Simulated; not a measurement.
# SiGeHO+ (triplet): correlated methods under varied settings

Aim: run SiGeHO+ (triplet) at one geometry under a spread of methods and options, and see what each costs and gives.

Method: the settings change from run to run; program: unnamed code, Gaussian basis.

30 further runs of the same task are left out: 19 that didn't finish, 11 set aside as unsound or not needed.

## Step 1: What is computed

The geometry is a PBE0/def2-TZVP stationary point (not a proven minimum) of the parent state, kept for this charge and spin. No spin-orbit coupling is included. The filled d shell of Ge may be among the frozen orbitals whatever the setting's name suggests; the logs give the count.

4 atoms, charge 1, spin multiplicity 3.

Atoms are counted from 1 here; the program's logs count them from 0.

Bond lengths: O1–Ge2 2.062 Å, O1–Si3 1.591 Å, Ge2–Si3 2.368 Å, Ge2–H4 1.554 Å. Angles: Ge2–O1–Si3 79.7°, O1–Ge2–Si3 41.4°, O1–Ge2–H4 92.1°, Si3–Ge2–H4 133.5°, O1–Si3–Ge2 58.9°.

Coordinates:

```csv
atom,x (Å),y (Å),z (Å)
O1,0.00000,-1.06803,-0.91293
Ge2,0.00000,0.10333,0.78366
Si3,0.00000,0.38211,-1.56829
H4,0.00000,-1.14122,1.71372
```

## Step 2: MP2 on UHF/cc-pVDZ

in.yaml reads:

```yaml
crystal:
  periodic: [false, false, false]
  atoms:
    - {symbol: O, position_ang: [0.000000, -1.068031, -0.912929]}
    - {symbol: Ge, position_ang: [0.000000, 0.103335, 0.783661]}
    - {symbol: Si, position_ang: [0.000000, 0.382114, -1.568288]}
    - {symbol: H, position_ang: [0.000000, -1.141224, 1.713723]}
basis:
  gaussian: {orbitals: cc-pVDZ, fitting: {mean_field: def2-universal-jkfit}}
total_charge: 1
magnetization: {spin_polarized: true, initial_magnetization: 2}
correlation: {method: mp2, electrons: outside_noble_gas}
output: {forces: true}
```

Run with:

```sh
$ dft run in.yaml --threads 1 --pin off --events-out ev --progress --plain --max-ram 2393MiB
```

Standard output:

```text
Functional definition: HF
  name "HF"
  cite "Fock, Z. Phys. 61, 126 (1930) doi:10.1007/BF01340294"
  parent pbe
  exchange = exact_x
  correlation = 0
489 factors; integrals over basis functions are off by at most 3.7e-1 eV
mean field evaluation 1: about -66365.7887 eV, gradient 5.1e1 eV
mean field evaluation 2: about -66355.9862 eV, gradient 7.1e1 eV
mean field evaluation 4: about -66378.0363 eV, gradient 2.1e0 eV
mean field evaluation 8: about -66378.2722 eV, gradient 3.2e-1 eV
mean field evaluation 16: about -66376.3791 eV, gradient 3.5e-2 eV
mean field evaluation 32: about -66377.3650 eV, gradient 6.9e0 eV
mean field evaluation 64: about -66376.3748 eV, gradient 3.2e-1 eV
mean field evaluation 96: about -66377.6350 eV, gradient 5.3e0 eV
mean field -66378.29108246 eV, -2439.3572044587 hartree, gradient 2.5e-6 eV, S^2 2.072241; 12 other end points of the search recorded, 0 dependent functions left out
20 core orbitals not correlated: weight in the atoms' cores, before any rotation towards them, 0.997 or more for the frozen orbitals, at most 0.002 for the correlated occupied ones
reference -66378.29108246 eV, -2439.3572044587 hartree; 8, 6 occupied and 36, 38 virtual orbitals, 489 factors
second order -8.59607662 eV of doubles, -0.00000000 eV of singles
the calculation of the forces begins
Total energy: -66386.88715908 eV, -2439.6731044479 hartree
Atom 0 at     0.000000    -1.068031    -0.912929 Å, force     0.000000     2.992466     0.399992 eV/Å
Atom 1 at     0.000000     0.103335     0.783661 Å, force     0.000000    -2.219025     0.778091 eV/Å
Atom 2 at     0.000000     0.382114    -1.568288 Å, force    -0.000000    -1.393608    -1.457429 eV/Å
Atom 3 at     0.000000    -1.141224     1.713723 Å, force     0.000000     0.620166     0.279346 eV/Å
Dipole moment:     0.000000     0.619735    -0.428401 e Å
```

Run time: 32 s. Hardware: 1 thread of AMD EPYC, shared host.

From the report: ⟨S²⟩ of the determinant 2.072 (pure triplet: 2.00).

## Step 3: CCSD on ROHF/cc-pVDZ

in.yaml reads:

```yaml
crystal:
  periodic: [false, false, false]
  atoms:
    - {symbol: O, position_ang: [0.000000, -1.068031, -0.912929]}
    - {symbol: Ge, position_ang: [0.000000, 0.103335, 0.783661]}
    - {symbol: Si, position_ang: [0.000000, 0.382114, -1.568288]}
    - {symbol: H, position_ang: [0.000000, -1.141224, 1.713723]}
basis:
  gaussian: {orbitals: cc-pVDZ}
total_charge: 1
magnetization: {spin_polarized: false, initial_magnetization: 2}
correlation: {method: ccsd, electrons: outside_noble_gas}
scf: {lower_state_search: light}
```

Launched as before.

Standard output, cut to the lines that bear on the results:

```text
Functional definition: HF
  name "HF"
  cite "Fock, Z. Phys. 61, 126 (1930) doi:10.1007/BF01340294"
  parent pbe
[...]
683 factors; integrals over basis functions are off by at most 1.2e-3 eV
[...]
mean field -66378.07364398 eV, -2439.3492137419 hartree, gradient 1.5e-6 eV, S^2 2.000000; 13 other end points of the search recorded, 0 dependent functions left out
[...]
determinant -66378.07364398 eV, -2439.3492137419 hartree, with singles and doubles -66387.60731133 eV, -2439.6995695550 hartree
determinant -66376.98787108 eV, -2439.3093123239 hartree, with singles and doubles -66386.53339152 eV, -2439.6601037297 hartree
determinant -66376.93008493 eV, -2439.3071887219 hartree, with singles and doubles -66387.02884031 eV, -2439.6783111371 hartree
determinant -66376.70559822 eV, -2439.2989389875 hartree, with singles and doubles -66386.28985175 eV, -2439.6511538082 hartree
determinant -66376.19489732 eV, -2439.2801710756 hartree, with singles and doubles -66384.91686595 eV, -2439.6006975109 hartree
determinant -66374.65018715 eV, -2439.2234040241 hartree, with singles and doubles -66383.32767128 eV, -2439.5422956841 hartree
20 core orbitals not correlated: weight in the atoms' cores, before any rotation towards them, 0.998 or more for the frozen orbitals, at most 0.002 for the correlated occupied ones
reference -66378.07364398 eV, -2439.3492137419 hartree; 8, 6 occupied and 36, 38 virtual orbitals, 683 factors
second order -8.92014353 eV of doubles, -0.06634384 eV of singles
cycle   1  -9.53380280 eV  change   -1.4e-4 eV  update   3.3e-3
[...]
cycle  10  -9.53656149 eV  change    8.4e-6 eV  update   1.3e-5
Total energy: -66387.61020547 eV, -2439.6996759126 hartree
```

It took 1.9 min on 1 thread of AMD EPYC, shared host.

From the report: correlation -9.5366 eV; T1 0.033; largest double amplitude 0.05.

## Step 4: NEVPT2(4,3)/6-31G

Changes to in.yaml since step 3:

```diff
@@ -8,6 +8,6 @@
 basis:
-  gaussian: {orbitals: cc-pVDZ}
+  gaussian: {orbitals: 6-31G}
 total_charge: 1
 magnetization: {spin_polarized: false, initial_magnetization: 2}
-correlation: {method: ccsd, electrons: outside_noble_gas}
-scf: {lower_state_search: light}
+correlation: {method: sc_nevpt2, electrons: outside_noble_gas, active_space: {window: {electrons: 4, orbitals: 3}}}
+scf: {lower_state_search: off}
```

Same command.

Standard output, cut to the lines that bear on the results:

```text
Functional definition: HF
  name "HF"
  cite "Fock, Z. Phys. 61, 126 (1930) doi:10.1007/BF01340294"
  parent pbe
[...]
498 factors; integrals over basis functions are off by at most 4.3e-4 eV
[...]
mean field -66366.97397141 eV, -2438.9413082986 hartree, gradient 9.1e-6 eV, S^2 2.000000; 0 other end points of the search recorded, 0 dependent functions left out
reference -66366.97397141 eV, -2438.9413082986 hartree; 28, 26 occupied and 25, 27 virtual orbitals, 498 factors
state -66366.97397141 eV, -2438.9413082986 hartree
state -66366.97397141 eV, -2438.9413082986 hartree; corrected -66373.11919832 eV, -2439.1671412224 hartree
WARN: 1 active orbitals are nearly empty or full. The corrections depend on them more than the energy does, and are more stable in an active space without them
Total energy: -66373.11919832 eV, -2439.1671412224 hartree
Checks for a lower state left out: stability, starts, cluster_reference, orbital_swaps, neighbouring_geometries, increment
```

It took 4.3 s on 1 thread of AMD EPYC, shared host.

From the report: 4 determinants; active occupations 2.00, 1.00, 1.00. The report marks this result as in doubt.

## Step 5: MRCISD+Q(6,5)/STO-3G

in.yaml reads:

```yaml
crystal:
  periodic: [false, false, false]
  atoms:
    - {symbol: O, position_ang: [0.000000, -1.068031, -0.912929]}
    - {symbol: Ge, position_ang: [0.000000, 0.103335, 0.783661]}
    - {symbol: Si, position_ang: [0.000000, 0.382114, -1.568288]}
    - {symbol: H, position_ang: [0.000000, -1.141224, 1.713723]}
basis:
  gaussian: {orbitals: STO-3G, point_charges: [{charge: -0.50, position_ang: [3.053, -0.782, 0.462]}]}
total_charge: 1
magnetization: {spin_polarized: false, initial_magnetization: 2}
correlation: {method: fic_mrcisd_q, electrons: outside_noble_gas, active_space: {window: {electrons: 6, orbitals: 5}}}
```

Same command.

Standard output, cut to the lines that bear on the results:

```text
Functional definition: HF
  name "HF"
  cite "Fock, Z. Phys. 61, 126 (1930) doi:10.1007/BF01340294"
  parent pbe
[...]
359 factors; integrals over basis functions are off by at most 2.2e-5 eV
[...]
mean field -65622.31616299 eV, -2411.5756385866 hartree, gradient 2.1e-6 eV, S^2 2.000000; 5 other end points of the search recorded, 0 dependent functions left out
reference -65622.31616299 eV, -2411.5756385866 hartree; 28, 26 occupied and 5, 7 virtual orbitals, 359 factors
state -65623.46537229 eV, -2411.6178712494 hartree
contracted CI cycle   1: correlation 0.00000000 eV, 0.0000000000 hartree, residual 1.05e1 eV
contracted CI cycle   2: correlation -2.67617826 eV, -0.0983477372 hartree, residual 2.87e0 eV
contracted CI cycle   3: correlation -2.92995710 eV, -0.1076739376 hartree, residual 8.80e-1 eV
contracted CI cycle   4: correlation -2.95283203 eV, -0.1085145757 hartree, residual 2.78e-1 eV
contracted CI cycle   5: correlation -2.95556739 eV, -0.1086150984 hartree, residual 1.12e-1 eV
contracted CI cycle   6: correlation -2.95598100 eV, -0.1086302980 hartree, residual 4.61e-2 eV
contracted CI cycle   7: correlation -2.95604683 eV, -0.1086327172 hartree, residual 1.75e-2 eV
contracted CI cycle   8: correlation -2.95605836 eV, -0.1086331411 hartree, residual 7.90e-3 eV
contracted CI cycle   9: correlation -2.95606071 eV, -0.1086332275 hartree, residual 3.76e-3 eV
contracted CI cycle  10: correlation -2.95606118 eV, -0.1086332446 hartree, residual 1.62e-3 eV
contracted CI cycle  11: correlation -2.95606127 eV, -0.1086332480 hartree, residual 7.17e-4 eV
state -65623.46537229 eV, -2411.6178712494 hartree; corrected -65626.75467954 eV, -2411.7387510613 hartree
Total energy: -65626.75467954 eV, -2411.7387510613 hartree
```

Wall time 8.5 s (1 thread of AMD EPYC, shared host).

From the report: 100 determinants; active occupations 1.99, 1.92, 1.01, 1.01, 0.08.

## Step 6: MP2 on ROHF/STO-3G

in.yaml reads:

```yaml
crystal:
  periodic: [false, false, false]
  atoms:
    - {symbol: O, position_ang: [0.000000, -1.068031, -0.912929]}
    - {symbol: Ge, position_ang: [0.000000, 0.103335, 0.783661]}
    - {symbol: Si, position_ang: [0.000000, 0.382114, -1.568288]}
    - {symbol: H, position_ang: [0.000000, -1.141224, 1.713723]}
basis:
  gaussian: {orbitals: STO-3G}
total_charge: 1
magnetization: {spin_polarized: false, initial_magnetization: 2}
correlation: {method: mp2, electrons: valence}
```

Same command.

Standard output, cut to the lines that bear on the results:

```text
Functional definition: HF
  name "HF"
  cite "Fock, Z. Phys. 61, 126 (1930) doi:10.1007/BF01340294"
  parent pbe
[...]
359 factors; integrals over basis functions are off by at most 2.2e-5 eV
[...]
mean field -65620.29723484 eV, -2411.5014443452 hartree, gradient 1.8e-6 eV, S^2 2.000000; 9 other end points of the search recorded, 0 dependent functions left out
[...]
15 core orbitals not correlated: weight in the atoms' cores, before any rotation towards them, 1.000 or more for the frozen orbitals, at most 0.000 for the correlated occupied ones
reference -65620.29723484 eV, -2411.5014443452 hartree; 13, 11 occupied and 5, 7 virtual orbitals, 359 factors
second order -3.78368969 eV of doubles, -0.08262982 eV of singles
Total energy: -65624.16355434 eV, -2411.6435289665 hartree
```

Run time: 14 s. Hardware: 1 thread of AMD EPYC, shared host.

## Step 7: HF/cc-pVDZ

Changes to in.yaml since step 6:

```diff
@@ -8,5 +8,7 @@
 basis:
-  gaussian: {orbitals: STO-3G}
+  gaussian: {orbitals: cc-pVDZ}
 total_charge: 1
-magnetization: {spin_polarized: false, initial_magnetization: 2}
-correlation: {method: mp2, electrons: valence}
+magnetization: {spin_polarized: true, initial_magnetization: 2}
+hamiltonian: {xc: hf}
+scf: {lower_state_search: full}
+output: {forces: true, orbitals: {seedname: orbitals}}
```

Launched as before.

Standard output, cut to the lines that bear on the results:

```text
Functional definition: HF
  name "HF"
  cite "Fock, Z. Phys. 61, 126 (1930) doi:10.1007/BF01340294"
  parent pbe
[...]
683 factors; integrals over basis functions are off by at most 1.2e-3 eV
[...]
mean field -66378.29371802 eV, -2439.3573013137 hartree, gradient 2.5e-5 eV, S^2 2.072230; 7 other end points of the search recorded, 0 dependent functions left out
[...]
reference -66378.29371802 eV, -2439.3573013137 hartree; 28, 26 occupied and 36, 38 virtual orbitals, 683 factors
Total energy: -66378.29371802 eV, -2439.3573013137 hartree
Atom 0 at     0.000000    -1.068031    -0.912929 Å, force     0.000000     1.506009     0.068993 eV/Å
Atom 1 at     0.000000     0.103335     0.783661 Å, force    -0.000000    -2.149269     2.003410 eV/Å
Atom 2 at     0.000000     0.382114    -1.568288 Å, force     0.000000    -0.274817    -2.332555 eV/Å
Atom 3 at     0.000000    -1.141224     1.713723 Å, force    -0.000000     0.918078     0.260152 eV/Å
Dipole moment:     0.000000     0.559345    -0.334752 e Å
```

Run time: 31 s. Hardware: 1 thread of AMD EPYC, shared host.

From the report: ⟨S²⟩ of the determinant 2.072 (pure triplet: 2.00).

## Step 8: BCCD(T) on UHF/cc-pVDZ

Changes to in.yaml since step 7:

```diff
@@ -11,4 +11,2 @@
 magnetization: {spin_polarized: true, initial_magnetization: 2}
-hamiltonian: {xc: hf}
-scf: {lower_state_search: full}
-output: {forces: true, orbitals: {seedname: orbitals}}
+correlation: {method: bccd_t, electrons: outside_noble_gas}
```

The command is unchanged.

Standard output, cut to the lines that bear on the results:

```text
Functional definition: HF
  name "HF"
  cite "Fock, Z. Phys. 61, 126 (1930) doi:10.1007/BF01340294"
  parent pbe
[...]
683 factors; integrals over basis functions are off by at most 1.2e-3 eV
[...]
mean field -66378.29371802 eV, -2439.3573013137 hartree, gradient 2.4e-6 eV, S^2 2.072231; 15 other end points of the search recorded, 0 dependent functions left out
determinant -66378.29371802 eV, -2439.3573013137 hartree, with singles and doubles -66387.62564544 eV, -2439.7002433210 hartree
determinant -66376.99497832 eV, -2439.3095735100 hartree, with singles and doubles -66386.30312200 eV, -2439.6516414812 hartree
determinant -66376.38175343 eV, -2439.2870379109 hartree, with singles and doubles -66384.92209931 eV, -2439.6008898334 hartree
determinant -66376.20656129 eV, -2439.2805997187 hartree, with singles and doubles -66385.67799643 eV, -2439.6286685401 hartree
determinant -66374.95932525 eV, -2439.2347646397 hartree, with singles and doubles -66383.34668923 eV, -2439.5429945806 hartree
20 core orbitals not correlated: weight in the atoms' cores, before any rotation towards them, 0.997 or more for the frozen orbitals, at most 0.002 for the correlated occupied ones
reference -66378.29371802 eV, -2439.3573013137 hartree; 8, 6 occupied and 36, 38 virtual orbitals, 683 factors
second order -8.59695273 eV of doubles, -0.00000000 eV of singles
cycle   1  -9.25696068 eV  change    7.5e-2 eV  update   2.1e-2
[...]
cycle  14  -9.28031871 eV  change    1.0e-6 eV  update   1.0e-5
perturbative correction -0.45675714 eV, -0.0167855154 hartree
Total energy: -66388.03079387 eV, -2439.7151322512 hartree
```

Run time: 1.7 min. Hardware: 1 thread of AMD EPYC, shared host.

From the report: ⟨S²⟩ of the determinant 2.072 (pure triplet: 2.00); correlation -9.7371 eV; largest double amplitude 0.05.

## Step 9: BCCD/cc-pVDZ

Changes to in.yaml since step 8:

```diff
@@ -8,5 +8,7 @@
 basis:
-  gaussian: {orbitals: cc-pVDZ}
+  gaussian: {orbitals: cc-pVDZ, point_charges: [{charge: 1.00, position_ang: [4.789, 0.289, -0.733]}]}
 total_charge: 1
-magnetization: {spin_polarized: true, initial_magnetization: 2}
-correlation: {method: bccd_t, electrons: outside_noble_gas}
+magnetization: {spin_polarized: false, initial_magnetization: 2}
+hamiltonian: {xc: {name: B3LYP}}
+correlation: {method: bccd, electrons: outside_noble_gas, diis_vectors: 2}
+output: {forces: true}
```

Same command.

Standard output, cut to the lines that bear on the results:

```text
Functional definition: B3LYP
  name "B3LYP"
  cite "Stephens, Devlin, Chabalowski & Frisch, J. Phys. Chem. 98, 11623 (1994) doi:10.1021/j100096a001"
  cite "Becke, Phys. Rev. A 38, 3098 (1988) doi:10.1103/PhysRevA.38.3098"
  cite "Lee, Yang & Parr, Phys. Rev. B 37, 785 (1988) doi:10.1103/PhysRevB.37.785"
  cite "Vosko, Wilk & Nusair, Can. J. Phys. 58, 1200 (1980) doi:10.1139/p80-159"
[...]
683 factors; integrals over basis functions are off by at most 1.2e-3 eV
[...]
mean field -66446.46351912 eV, -2441.8624952969 hartree, gradient 4.2e-6 eV, S^2 2.000000; 0 other end points of the search recorded, 0 dependent functions left out
[...]
20 core orbitals not correlated: weight in the atoms' cores, before any rotation towards them, 0.998 or more for the frozen orbitals, at most 0.002 for the correlated occupied ones
reference -66374.35812480 eV, -2439.2126709305 hartree; 8, 6 occupied and 36, 38 virtual orbitals, 683 factors
second order -9.80858015 eV of doubles, -0.54919700 eV of singles
cycle   1  -9.50856381 eV  change    8.4e-1 eV  update   1.6e-1
[...]
cycle  30  -10.20267220 eV  change    3.8e-7 eV  update   7.3e-7
[...]
Total energy: -66384.56079699 eV, -2439.5876122181 hartree
Atom 0 at     0.000000    -1.068031    -0.912929 Å, force     0.125443     0.151541     0.277845 eV/Å
Atom 1 at     0.000000     0.103335     0.783661 Å, force    -0.149669    -1.300401     1.685357 eV/Å
Atom 2 at     0.000000     0.382114    -1.568288 Å, force    -0.416051     0.725894    -2.379993 eV/Å
Atom 3 at     0.000000    -1.141224     1.713723 Å, force    -0.046098     0.447032     0.419888 eV/Å
Dipole moment:    -0.193641     0.452940    -0.299739 e Å
```

Wall time 53 s (1 thread of AMD EPYC, shared host); peak memory 0.28 GiB.

From the report: correlation -10.2027 eV; largest double amplitude 0.05.

(Part 1 of 2 ends here.)
